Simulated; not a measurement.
MnSe under changes of volume

One of the cells (20.443 Å³/atom); the others are scaled copies at fixed shape and fractional positions:

```
CELL_PARAMETERS angstrom
0.00000 2.73429 2.73429
2.73429 0.00000 2.73429
2.73429 2.73429 0.00000
ATOMIC_POSITIONS crystal
Se 0.50000 0.50000 0.50000
Mn 0.00000 0.00000 0.00000
```

The cell is a database's computed one.

- Program: an electronic-structure code
- Functional: PBEsol
- Potentials or basis: built-in PAW
- Cutoff: 420 eV (not typed: the program's choice for these potentials)
- k mesh: 8 × 8 × 8
- Occupations: fermi-dirac, width 0.05 eV
- Spin: collinear spin, ferromagnetic start
- Starting moments: [0.0, 4.0] μB

```tsv
volume (Å³/atom)	energy over the lowest point (meV/atom)	pressure (GPa)	moment (μB per cell)
19.216	0.00	-2.8	4.63
19.625	8.39	-4.0	4.66
20.034	?	?	?
20.443	34.98	-6.2	4.69
20.851	52.13	-7.0	4.73
21.260	70.94	-7.6	4.77
21.669	91.06	-8.1	4.81
```

Q: What does the run at 20.034 Å³/atom give?

A: Energy over the lowest point 20.12 meV/atom; pressure -5.2 GPa; moment 4.67 μB per cell.

Worked out: A Birch-Murnaghan fit of order 3 (a polynomial in V^(-2/3)) to the other rows has its minimum at 18.70 Å³/atom, just outside them, with B0 = V·E''(V) = 101 GPa (rough, since the energies scatter). It gives 20.26 meV/atom at 20.034 Å³/atom, against the run's 20.12, and -dE/dV = -5.3 GPa, against -5.2. A parabola through the other rows of the moment, of slope 0.0578 μB per Å³/atom there, gives 4.67 μB, against the run's 4.67.

Energies are extrapolated to zero smearing.

Caveats: a cell with one magnetic atom can't hold antiferromagnetic order, which such compounds often take; the PAW data sets come from PBE, with cores solved anew for the run's functional, which leaves a small shift of forces and pressure.

Cost: 7 timed runs behind this (PBEsol single point; inputs of 2 atoms) needed 4 to 5.2 s of wall time each (median 4.5 s), on one thread of Intel Xeon at 2.3 GHz. Launch command: `dft run input.yaml --threads 1 --pin off --max-ram 3584MiB --backend cpu --events-out ev --progress --plain --runs-dir out`. The hosts were shared, so the times are rough. The program was a development build.
